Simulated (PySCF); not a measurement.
# SeO2 (selenium dioxide): PBE0/aug-cc-pVDZ

Wanted: a structure relaxation of SeO2 (selenium dioxide). Input form: a Python script.

The results are computed with PySCF 2.14.0.

2 further runs of the same task are left out: 2 set aside as unsound or not needed.

### 1 Starting point

SeO2 has 3 atoms, charge 0, and is taken as a singlet. As SMILES, `O=[Se]=O`. Geometry: relaxed at PBE0-D4/def2-TZVP. The run starts from this shape.

Bond lengths: O1–Se2 1.599 Å, Se2–O3 1.599 Å. Angles: O1–Se2–O3 113.8°.

### 2 A structure relaxation at PBE0/aug-cc-pVDZ

File run.py:

```python
from pyscf import gto, dft
from pyscf.geomopt.geometric_solver import kernel as optimise

molecule = gto.M(
    atom='''
O      0.850377    -2.440317     0.179222
Se    -0.974872    -0.127934    -0.493729
O      0.124495     2.568270     0.314526
''',
    charge=0,
    unit='bohr',
    verbose=3,
    basis='aug-cc-pvdz',
    max_memory=1860,
)

ks = dft.RKS(molecule, xc='pbe0')
ks.grids.level = 4
ks.conv_tol = 1e-10
converged, mol_eq = optimise(ks, maxsteps=60, convergence_set='GAU_TIGHT')
print('converged:', converged)
print(mol_eq.tostring())

ks.reset(mol_eq)
molecule = mol_eq
ks.kernel()
if not ks.converged:
    ks = ks.newton().run(ks.mo_coeff, ks.mo_occ)
e_tot = ks.e_tot
print('Final energy', e_tot)
```

Started as:

```sh
$ OMP_NUM_THREADS=1 python run.py
```

What values should one expect? Wanted: total energy at the end; dipole moment; HOMO energy; LUMO energy; HOMO–LUMO gap.

Answer, from the run:

At PBE0/aug-cc-pVDZ:

| quantity | value |
| --- | --- |
| total energy at the end | -2551.47973 Eh |
| dipole moment | 2.77 D |
| HOMO energy | -9.26 eV |
| LUMO energy | -4.32 eV |
| HOMO–LUMO gap | 4.94 eV |

At the final geometry: Bond lengths: O1–Se2 1.621 Å, Se2–O3 1.621 Å. Angles: O1–Se2–O3 114.5°. The optimisation took 9 steps and changed the energy by -0.026 eV. The measured dipole moment is 2.62 D (NIST CCCBDB); the computed value is 0.15 D (6 %) too high.

**Sources of the measured values.**

From NIST CCCBDB, for the gas: dipole moment 2.62 D.

Time and hardware: the PySCF run behind this (3 atoms in its input) took 2.5 min of wall time on one thread of Intel Xeon at 2.7 GHz. The host was shared with other jobs.
